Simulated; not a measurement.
# Te4Pt3 (001): surface energy and levels, part 2 of 3

The task, for Te4Pt3: cut the (001) surface, relax it and get its surface energy and levels.

DFT PBE+D3(BJ), scalar-relativistic, plane waves, PAW. Earlier steps stand in the parts before.

## Step 4: Single point on the unrelaxed (001) slab

A dipole layer in the vacuum cancels the field that periodic copies would set up if the slab's two faces differ.

Contents of input.yaml:

```yaml
crystal:
  lattice:
    - [4.0051158821, 0.0, 0.0]
    - [-2.0025579411, 3.468532099, 0.0]
    - [0.0, 0.0, 35.7590250477]
  atoms:
    - { symbol: Te, position: [0.3333333333, 0.6666666667, 0.2097372619] }
    - { symbol: Pt, position: [0.0, 0.0, 0.2439224678] }
    - { symbol: Pt, position: [0.6666666667, 0.3333333333, 0.284446855] }
    - { symbol: Te, position: [0.3333333333, 0.6666666667, 0.3186320609] }
    - { symbol: Te, position: [0.0, 0.0, 0.388080459] }
    - { symbol: Pt, position: [0.6666666667, 0.3333333333, 0.42667813] }
    - { symbol: Te, position: [0.3333333333, 0.6666666667, 0.465275801] }
    - { symbol: Te, position: [0.0, 0.0, 0.534724199] }
    - { symbol: Pt, position: [0.6666666667, 0.3333333333, 0.568909405] }
    - { symbol: Pt, position: [0.3333333333, 0.6666666667, 0.6094337922] }
    - { symbol: Te, position: [0.0, 0.0, 0.6436189981] }
    - { symbol: Te, position: [0.6666666667, 0.3333333333, 0.7130673962] }
    - { symbol: Pt, position: [0.3333333333, 0.6666666667, 0.7516650672] }
    - { symbol: Te, position: [0.0, 0.0, 0.7902627381] }
basis:
  ecutwfc: 420
kpoints:
  mp_grid: { grid: [9, 9, 1] }
hamiltonian:
  xc: pbe
  dispersion: d3bj
scf:
  occupations: { method: gaussian, width: 0.1 }
output:
  forces: true
  stress: true
  eigenvalues: true
  write_density: true
  write_potential: true
  elf: true
  volumetric_format: npy
efield:
  axis: 3
  dipole_correction: true
```

On the command line:

```console
> dft run input.yaml --threads 2 --pin off --max-ram 5120MiB --backend cpu --events-out ev --progress --plain --runs-dir out
```

What it wrote:

```text
Warning: RAYON_NUM_THREADS=2 ignored (pool sized by the plan → 2); use --threads N
Engine: dft, x86_64-unknown-linux-gnu
Pseudopotentials: kind: paw
Pseudopotential: Te, paw, valence charge 16, recommended cutoff 420 eV (normal), Te.paw
Pseudopotential: Pt, paw, valence charge 18, recommended cutoff 420 eV (normal), Pt.paw
Functional definition: PBE
  parameter kappa = 0.804
  parameter beta = 0.06672455060314922
  exchange = pbe_x(kappa = kappa, mu = beta*pi^2/3)
  correlation = pbe_c(beta = beta)
Crystal: 14 atoms, lattice volume = 496.760 Å³
Basis set: ecut = 420 eV, 9791 PW (Γ), exchange–correlation on 54×54×480 points (8 copies of the dense FFT grid, shifted against one another)
Bands: 142, of which v1, the nominal top of the filled ones, is band 118 counted from 1 (117 counted from 0)
Symmetry: 6 space group operations
Space group: P3m1 (ITA 156), of the structure as read, at distance tolerance 7.9e-5 Å
k-points: 12 of 81 (time reversal used)
Non-local potential: Te, projectors of the file, l = 0: 2, l = 1: 2, l = 2: 2, l = 3: 2
Non-local potential: Pt, projectors of the file, l = 0: 3, l = 1: 2, l = 2: 2, l = 3: 1
PAW form: soft (Blöchl's): semilocal exchange-correlation on the pseudo side does not see the compensation charge
PAW one-centre angular grid: Te, 590 points (default); XC on 64 Gauss nodes
PAW one-centre angular grid: Pt, 590 points (default); XC on 64 Gauss nodes
Initial density: superposition of atomic densities (neutral atoms: chi_scale 0, normalization atom), corrected by the library's trained network
Initial wavefunctions: pseudopotential atomic-orbital guess
Functional: x = pbe(κ = 0.804, μ = 0.2195149727645171), c = pbe(β = 0.06672455060314922)
SCF iter   1: F=—  HF=-130990.014131 eV  |F-HF|=—  |Δ(HF+E_count)|=         —  Δρ=2.72e-3  dr2=1.03e-1  ethr=1.77e-3  p=0.007 e·Å  D=2.40e-3 V/Å  ΔV_dip=-0.09 eV  dr2_dipole=4.43e-3  V_vac-E_F(+/−)=4.48/4.56 eV  ⟨swp⟩=7.8  Hψ=6897  notcnv=0  defer=83
efield: sawtooth ramp at fractional position 0.9500 (placed from the atoms, in the widest stretch of the axis that holds none; the zero of the levels goes with the place), width 0.1000; the density the first Hamiltonian is built on has a dipole p = 0.007 e·Å; the dipole correction subtracts the counter field D = 2.40e-3 V/Å, which shifts the + side's vacuum level by -0.09 eV against the − side's; the planar-averaged density in the ramp window peaks in size at 2.7e-5 e/Å³
preconditioner: auto → LDOS  [metal: Δε(μ)=0.081 eV  Ē_g=8.601 eV  σ=0.100 eV  W_gap=0.42  n_scr=140 (ndim 8)  ℏωp=17.3 eV  f_vac=0.342  D(μ)=3.39/eV (n_scr^D=12)  β→1.0]
SCF iter   2: F=—  HF=-130990.012096 eV  |F-HF|=—  |Δ(HF+E_count)|=   2.03e-3  Δρ=2.03e-3  dr2=6.69e-2  ethr=4.36e-5  p=0.006 e·Å  D=2.23e-3 V/Å  ΔV_dip=-0.08 eV  dr2_dipole=4.94e-3  V_vac-E_F(+/−)=4.49/4.57 eV  ⟨swp⟩=2.2  Hψ=3154  notcnv=0  defer=177
SCF iter   3: F=—  HF=-130990.001095 eV  |F-HF|=—  |Δ(HF+E_count)|=   1.10e-2  Δρ=8.02e-4  dr2=1.01e-2  ethr=2.84e-5  p=0.002 e·Å  D=6.65e-4 V/Å  ΔV_dip=-0.02 eV  dr2_dipole=9.92e-4  V_vac-E_F(+/−)=4.54/4.57 eV  ⟨swp⟩=2.0  Hψ=2660  notcnv=0  defer=177
SCF iter   4: F=—  HF=-130989.999716 eV  |F-HF|=—  |Δ(HF+E_count)|=   1.38e-3  Δρ=2.09e-4  dr2=8.45e-4  ethr=4.28e-6  p=0.005 e·Å  D=1.69e-3 V/Å  ΔV_dip=-0.06 eV  dr2_dipole=9.29e-5  V_vac-E_F(+/−)=4.50/4.56 eV  ⟨swp⟩=2.0  Hψ=2179  notcnv=0  defer=177
SCF iter   5: F=—  HF=-130989.999701 eV  |F-HF|=—  |Δ(HF+E_count)|=   1.52e-5  Δρ=6.91e-5  dr2=4.82e-5  ethr=3.58e-7  p=0.004 e·Å  D=1.29e-3 V/Å  ΔV_dip=-0.05 eV  dr2_dipole=2.32e-11  V_vac-E_F(+/−)=4.51/4.56 eV  ⟨swp⟩=2.4  Hψ=2078  notcnv=0  defer=177
SCF iter   6: F=—  HF=-130990.000045 eV  |F-HF|=—  |Δ(HF+E_count)|=   3.44e-4  Δρ=2.53e-5  dr2=4.75e-6  ethr=2.04e-8  p=0.004 e·Å  D=1.29e-3 V/Å  ΔV_dip=-0.05 eV  dr2_dipole=3.46e-7  V_vac-E_F(+/−)=4.51/4.55 eV  ⟨swp⟩=2.2  Hψ=2215  notcnv=0  defer=137
SCF iter   7: F=—  HF=-130990.000047 eV  |F-HF|=—  |Δ(HF+E_count)|=   2.25e-6  Δρ=1.55e-5  dr2=2.18e-6  ethr=2.01e-9  p=0.003 e·Å  D=1.22e-3 V/Å  ΔV_dip=-0.04 eV  dr2_dipole=1.20e-8  V_vac-E_F(+/−)=4.51/4.55 eV  ⟨swp⟩=2.6  Hψ=2873  notcnv=0  defer=137
SCF iter   8: F=-130990.000047 eV  HF=-130990.000047 eV  |F-HF|=2.30e-8  |Δ(HF+E_count)|=   9.34e-8  Δρ=4.08e-6  dr2=9.56e-8  ethr=4.24e-11  p=0.003 e·Å  D=1.23e-3 V/Å  ΔV_dip=-0.04 eV  dr2_dipole=1.08e-9  V_vac-E_F(+/−)=4.51/4.55 eV  ⟨swp⟩=20.5  Hψ=15612  notcnv=0
SCF 1 converged in 8 iterations: F = -130990.000047 eV  dr2 = 9.56e-8
WARN: The output density's exchange-correlation potential varies sharply where the density is thin. Do not read a vacuum level from v_tot or v_xc, or from such a field of the output density. On a cell that repeats whose density bears no net charge and no dipole along the vacuum's axis use v_es (v_loc + v_h of the components); under efield.dipole_correction with no amplitude use v_es + v_field, which holds any external_charges[].barrier, or the levels of the report's work_function block, which leave it out; under a non-zero efield.amplitude the vacuum is tilted and has no level; on a cell that repeats and bears such a dipole with no correction it is tilted too, and efield.dipole_correction with no amplitude gives each side of its ramp a level where efield: is served; in a cell that repeats whose density bears a net charge (total_charge, or a fill off its count) it is curved and has none; of a slab under crystal.periodic whose density bears no net charge use v_es, which has a level on each side, short of where the two are joined; of another it falls or rises all the way out and has none; of a slab beside external_charges read slab_vacuum_level instead, which it has where they leave it neutral. The grid or the basis barely resolves most such structure, and the values can differ between equally converged runs; as a rule a tighter scf.convergence.dr2_threshold does not remove it. Where the density itself ripples (under the LDA too) a higher basis.ecutwfc lessens it. The files hold the spikes' plane waves up to the density's cutoff. Files: v_tot_of_output_density and the like, and their columns of v_z.tsv (output.write_potential); v_xc_of_output_density and the like, and their columns of v_comp_z.tsv (output.write_potential_components). Measured: with its Gaussian average of σ = 0.25 Å subtracted twice, the exchange-correlation potential is over 0.1 eV at 86 of the grid points where the equally averaged density (valence and model cores) is under 1e-3 e/Å³, and 0.281 eV at the most among them, at an averaged density of 2.0e-8 e/Å³. The input density's (outcome.potential() and, of a run that writes arrays, v_tot and v_xc) is over 0.1 eV, so measured, at 29 points of its own thin density, 0.205 eV at the most. See output.write_potential in the manual, Limitations
SCF converged after 8 iterations
Free energy (F): -130990.000047 eV
Harris-Foulkes:  -130990.000047 eV  (|F-HF|=2.30e-8)
Internal energy: -130989.982707 eV  (E = F + TS)
E sigma→0 (E₀):  -130989.991377 eV
Entropy (-TS):   -0.017340 eV (-1.239 meV/atom)
Fermi energy:    7.784672 eV
Dipole field:    D = 0.001259 V/Å  (p = 0.003457 e·Å, saw-weighted, corrected)
Work function:   Φ+ = 4.5085 eV   Φ− = 4.5535 eV
Levels:          The Fermi level and band energies are counted from a zero that moves with the ramp; work functions are not
--- Per-component energies (eV) ---
  E_band       = -4739.555391
  E_kinetic    = 5283.429454
  E_local      = -300161.097713  (includes V_loc(G=0)·N_el)
  E_nonlocal   = -1285.946544
  E_hartree    = 149430.175405
  E_xc         = -2570.894697
  E_vxc        = -2658.206325  (∫ρ·V_xc dr)
  E_paw        = -94026.808594  (= ΣΔE_a)
  E_vpaw       = -4778.094195  (= ΣTr[D̂ρ^β])
  E_aug_tail   = -0.000168  (compensation charges beyond the density's cutoff)
  E_efield     = 0.000002  (sawtooth field / dipole correction)
  E_vefield    = 0.047487  (∫n·V_field dr)
  E_ewald      = 112348.552349
  E_disp       = -7.392201  (pairwise vdW)
  E_smearing   = -0.017340  (= −TS)
  E_closure    = 0.000000  (closes the sum)
  Σ components = -130990.000047   (vs F -130990.000047, Δ=0.00e0)
--- Forces (eV/Å), atoms counted from 1 ---
  atom   1  Te    -0.00000000     0.00000000    -0.02896920
  atom   2  Pt     0.00000000     0.00000000    -0.00099973
  atom   3  Pt     0.00000000    -0.00000000    -0.02401776
  atom   4  Te     0.00000000     0.00000000     0.08526342
  atom   5  Te    -0.00000000     0.00000000    -0.06704463
  atom   6  Pt    -0.00000000     0.00000000     0.00457571
  atom   7  Te     0.00000000     0.00000000     0.03003366
  atom   8  Te    -0.00000000     0.00000000    -0.00452330
  atom   9  Pt     0.00000000     0.00000000     0.00952404
  atom  10  Pt    -0.00000000     0.00000000     0.00638307
  atom  11  Te     0.00000000    -0.00000000    -0.00477416
  atom  12  Te    -0.00000000    -0.00000000    -0.02621323
  atom  13  Pt    -0.00000000    -0.00000000    -0.08482665
  atom  14  Te     0.00000000     0.00000000     0.10557460
  max |Σ_I F_I| component: 1.42e-5 eV/Å
--- Stress (GPa, compression-positive) ---
       -0.187243      -0.000000      -0.000000
       -0.000000      -0.187243      -0.000000
       -0.000000      -0.000000       0.083495
  P = ⅓ Tr σ = -0.0970 GPa (-0.970 kbar)
--- Band table (eV; the first three rows and the last of 12) ---
  k-point 0: bands = ["-91.2022", "-91.1451", "-90.5805", "-90.5712", "-90.5591", "-90.5277", "-45.4522", "-45.4522", "-45.4024", "-45.4024", "-45.3783", "-45.3294", "-44.9326", "-44.9326", "-44.9148", "-44.9148", "-44.8023", "-44.8023", "-44.7788", "-44.7788", "-44.7521", "-44.7253", "-44.6581", "-44.6301", "-29.6162", "-29.6162", "-29.6058", "-29.6058", "-29.5998", "-29.5998", "-29.5973", "-29.5938", "-29.5938", "-29.5884", "-29.5884", "-29.5835", "-29.5823", "-29.5784", "-29.5784", "-29.5773", "-29.5773", "-29.5727", "-29.5710", "-29.5698", "-29.5698", "-29.5683", "-29.5682", "-29.5682", "-29.5674", "-29.5674", "-29.5642", "-29.5642", "-29.5624", "-29.5624", "-29.4017", "-29.4017", "-29.3886", "-29.3886", "-29.3490", "-29.3490", "-29.3443", "-29.3443", "-29.3339", "-29.3220", "-5.8830", "-5.7124", "-5.2641", "-4.9128", "-4.5913", "-4.2570", "-3.3731", "-3.2092", "1.1915", "1.6816", "2.2945", "2.3526", "2.3526", "2.3770", "2.3770", "2.4065", "2.4065", "2.4384", "2.4384", "2.8961", "2.9798", "2.9798", "3.0366", "3.0366", "3.2215", "3.5118", "4.1945", "4.1945", "4.2059", "4.2059", "4.7672", "4.7672", "4.8289", "4.8289", "5.5350", "5.6949", "5.8766", "5.8766", "5.9223", "5.9223", "6.0732", "6.1263", "6.2788", "6.8822", "7.1504", "7.1504", "7.3143", "7.3143", "7.7763", "8.4500", "8.4500", "8.6035", "8.6729", "8.6729", "9.3691", "9.3691", "9.7428", "9.7428", "9.9514", "10.1860", "10.1860", "10.4065", "10.4065", "10.4777", "11.2434", "11.4090", "11.6959", "11.9685", "12.2142", "12.5883", "12.9298", "13.0245", "13.3227", "13.5689", "13.5789", "13.5789", "13.7201", "13.7481"]
  k-point 1: bands = ["-91.2022", "-91.1451", "-90.5800", "-90.5710", "-90.5596", "-90.5279", "-45.4527", "-45.4524", "-45.4028", "-45.4025", "-45.3783", "-45.3294", "-44.9344", "-44.9324", "-44.9166", "-44.9147", "-44.8146", "-44.8006", "-44.7906", "-44.7772", "-44.7403", "-44.7140", "-44.6583", "-44.6304", "-29.6163", "-29.6160", "-29.6058", "-29.6055", "-29.5998", "-29.5996", "-29.5972", "-29.5936", "-29.5936", "-29.5884", "-29.5882", "-29.5833", "-29.5823", "-29.5787", "-29.5782", "-29.5771", "-29.5768", "-29.5727", "-29.5706", "-29.5698", "-29.5697", "-29.5690", "-29.5684", "-29.5683", "-29.5671", "-29.5671", "-29.5642", "-29.5638", "-29.5624", "-29.5620", "-29.4017", "-29.4013", "-29.3886", "-29.3882", "-29.3491", "-29.3490", "-29.3444", "-29.3442", "-29.3337", "-29.3218", "-5.7520", "-5.5840", "-5.1540", "-4.7973", "-4.5053", "-4.1862", "-3.3651", "-3.2172", "1.3006", "1.6847", "2.0764", "2.3570", "2.3780", "2.4223", "2.4232", "2.4507", "2.4618", "2.4761", "2.5799", "2.7667", "2.9060", "3.0671", "3.1435", "3.2003", "3.3235", "3.5369", "4.0600", "4.0666", "4.1264", "4.1320", "4.5609", "4.5984", "4.6294", "4.6647", "5.2789", "5.3695", "5.8285", "5.8790", "5.8959", "5.9207", "6.1356", "6.1857", "6.3277", "6.5831", "6.9265", "7.0335", "7.1974", "7.2075", "7.3714", "7.6597", "8.2415", "8.4132", "8.5155", "8.5874", "8.8894", "9.2163", "9.3093", "9.5727", "9.6150", "9.8032", "10.1245", "10.3555", "10.3638", "10.7861", "11.7973", "11.8975", "12.1133", "12.1970", "12.4640", "12.7012", "12.9761", "13.2278", "13.3718", "13.4026", "13.4686", "13.7300", "13.7913", "13.9005"]
  k-point 2: bands = ["-91.2022", "-91.1450", "-90.5784", "-90.5703", "-90.5611", "-90.5286", "-45.4537", "-45.4527", "-45.4038", "-45.4028", "-45.3782", "-45.3293", "-44.9389", "-44.9317", "-44.9209", "-44.9141", "-44.8364", "-44.8119", "-44.7966", "-44.7734", "-44.7198", "-44.6938", "-44.6594", "-44.6316", "-29.6164", "-29.6154", "-29.6059", "-29.6049", "-29.5999", "-29.5991", "-29.5968", "-29.5932", "-29.5932", "-29.5885", "-29.5878", "-29.5831", "-29.5825", "-29.5789", "-29.5778", "-29.5773", "-29.5756", "-29.5725", "-29.5700", "-29.5700", "-29.5695", "-29.5694", "-29.5685", "-29.5685", "-29.5665", "-29.5663", "-29.5641", "-29.5629", "-29.5624", "-29.5611", "-29.4019", "-29.4004", "-29.3885", "-29.3871", "-29.3495", "-29.3489", "-29.3448", "-29.3440", "-29.3331", "-29.3213", "-5.3790", "-5.2212", "-4.8528", "-4.4857", "-4.2664", "-3.9938", "-3.3617", "-3.2529", "1.5042", "1.7180", "1.9751", "2.0519", "2.1129", "2.4420", "2.4612", "2.5231", "2.5866", "2.6098", "2.6328", "2.8325", "3.0773", "3.2024", "3.3040", "3.4532", "3.5715", "3.6332", "3.6443", "3.7967", "4.0003", "4.0246", "4.2712", "4.3359", "4.4525", "4.4822", "4.7592", "4.8189", "5.4335", "5.5908", "5.7342", "5.7809", "5.9508", "6.0321", "6.0519", "6.2868", "6.3107", "6.5278", "6.6256", "6.7727", "6.9420", "7.2517", "7.5001", "7.8250", "7.9126", "8.0997", "8.5284", "8.5832", "8.9654", "9.0839", "9.4147", "9.5445", "9.9478", "10.2364", "10.4645", "10.7488", "11.6801", "11.9345", "12.2047", "12.2993", "12.5572", "12.6899", "13.0772", "13.3631", "13.4808", "13.6608", "13.9211", "14.1559", "14.1560", "14.3406"]
  k-point 11: bands = ["-91.2022", "-91.1450", "-90.5721", "-90.5685", "-90.5674", "-90.5303", "-45.4548", "-45.4548", "-45.4049", "-45.4049", "-45.3780", "-45.3291", "-44.9555", "-44.9370", "-44.9007", "-44.8981", "-44.8943", "-44.8621", "-44.7838", "-44.7611", "-44.6770", "-44.6729", "-44.6526", "-44.6437", "-29.6160", "-29.6148", "-29.6053", "-29.6040", "-29.5997", "-29.5980", "-29.5966", "-29.5943", "-29.5891", "-29.5889", "-29.5861", "-29.5849", "-29.5840", "-29.5795", "-29.5776", "-29.5757", "-29.5739", "-29.5708", "-29.5701", "-29.5700", "-29.5697", "-29.5695", "-29.5691", "-29.5668", "-29.5653", "-29.5648", "-29.5625", "-29.5623", "-29.5611", "-29.5606", "-29.4006", "-29.3999", "-29.3867", "-29.3863", "-29.3498", "-29.3492", "-29.3453", "-29.3438", "-29.3317", "-29.3201", "-3.9202", "-3.8198", "-3.7467", "-3.7388", "-3.7383", "-3.6525", "-3.4759", "-3.4208", "1.4987", "1.6377", "1.9943", "2.0546", "2.0809", "2.1854", "2.1946", "2.2562", "2.3144", "2.3591", "2.3710", "2.4113", "2.5990", "2.7465", "3.1549", "3.1661", "3.8340", "3.8343", "3.8356", "3.8484", "3.9542", "3.9842", "4.1468", "4.2503", "4.3435", "4.4390", "4.4540", "4.4804", "4.7543", "4.8094", "4.8711", "5.0844", "5.2159", "5.2368", "5.3956", "5.5165", "5.5965", "5.6458", "5.7675", "5.8238", "5.9091", "5.9936", "6.5365", "6.6555", "6.6615", "6.8085", "6.8662", "6.8883", "8.4170", "8.5066", "8.6631", "9.1878", "9.6513", "9.8952", "10.6611", "11.2230", "11.3206", "11.6465", "12.4156", "12.4578", "14.3064", "14.6358", "14.6725", "14.7324", "14.8551", "14.9460", "14.9782", "15.1063", "15.1194", "15.3150"]
```

It took 65 s on 2 threads of Intel Xeon at 2.70GHz, shared host; peak memory 1.4 GiB.

Read from this run: work function 4.51 eV (top face), 4.55 eV (bottom face).

Plane-averaged electrostatic potential energy of an electron across the slab, counted from the Fermi level:

(z (Å), V (eV)): (1.79, 4.55), (2.38, 4.55), (2.98, 4.55), (3.87, 4.55), (4.47, 4.54), (5.07, 4.49), (5.66, 4.23), (6.26, 2.89), (7.15, -1.04), (7.75, -1.94), (8.34, -11.02), (8.94, -9.84), (9.54, -6.26), (10.43, -11.40), (11.03, -4.08), (11.62, -0.41), (12.22, -1.19), (12.81, 0.73), (13.71, -0.04), (14.30, -3.78), (14.90, -10.24), (15.50, -10.86), (16.09, -5.53), (16.99, -1.26), (17.58, -0.17), (18.18, -0.17), (18.77, -1.27), (19.67, -7.56), (20.26, -11.34), (20.86, -7.06), (21.46, -8.81), (22.05, -11.43), (22.95, -0.15), (23.54, -2.17), (24.14, 0.99), (24.73, -1.66), (25.33, -0.04), (26.22, -7.92), (26.82, -11.42), (27.42, -9.03), (28.01, -1.35), (28.61, -1.12), (29.50, 2.79), (30.10, 4.16), (30.69, 4.44), (31.29, 4.49), (31.89, 4.51), (32.78, 4.51), (33.38, 4.51), (33.97, 4.51)

Density in a lattice plane of the grid's cell (edges 4.01 and 35.76 Å, at 0.000 of the third edge), which holds Pt and Te.

Values in e/Å³, 12 rows by 6 columns:
```
 0.00  0.00  0.00  0.00  0.00  0.00
 0.13  0.08  0.02  0.01  0.02  0.08
 0.17  0.17  0.29  0.48  0.29  0.17
 1.25  0.51  0.13  0.06  0.13  0.51
 0.09  0.12  0.25  0.41  0.25  0.12
 0.33  0.21  0.10  0.09  0.10  0.21
 0.51  0.36  0.29  0.37  0.28  0.36
 0.06  0.07  0.17  0.27  0.17  0.07
10.95  3.52  0.27  0.16  0.27  3.52
 0.01  0.01  0.02  0.03  0.02  0.01
 0.00  0.00  0.00  0.00  0.00  0.00
 0.00  0.00  0.00  0.00  0.00  0.00
```
Columns run along the first of these edges and rows up along the second, over one cell in 6 and 12 even steps from the bottom left corner. Atoms in the plane (fractional): Pt at (1.00, 0.24), Te at (1.00, 0.39), Te at (1.00, 0.53), Te at (1.00, 0.64), Te at (1.00, 0.79).

ELF in the same plane.

Ten even steps from '0' (0.00) to '9' (0.68):
```
000000
000000
971017
068186
444444
116861
057275
223432
266466
982328
016861
157375
962426
025652
983238
337873
001210
000000
000000
000000
```
Columns run along the first of these edges and rows up along the second, over one cell in 6 and 20 even steps from the bottom left corner. Atoms in the plane (fractional): Pt at (1.00, 0.24), Te at (1.00, 0.39), Te at (1.00, 0.53), Te at (1.00, 0.64), Te at (1.00, 0.79).

Both are smooth fields of the valence electrons: close to the nuclei they are not physical.

Maxima of ELF outside the ion cores: 0.87 beside Te, off the lines to its neighbours, 1.5 Å from Te; 0.61 on the Te–Pt line, 1.2 Å from Te.

[end of part 2 of 3]
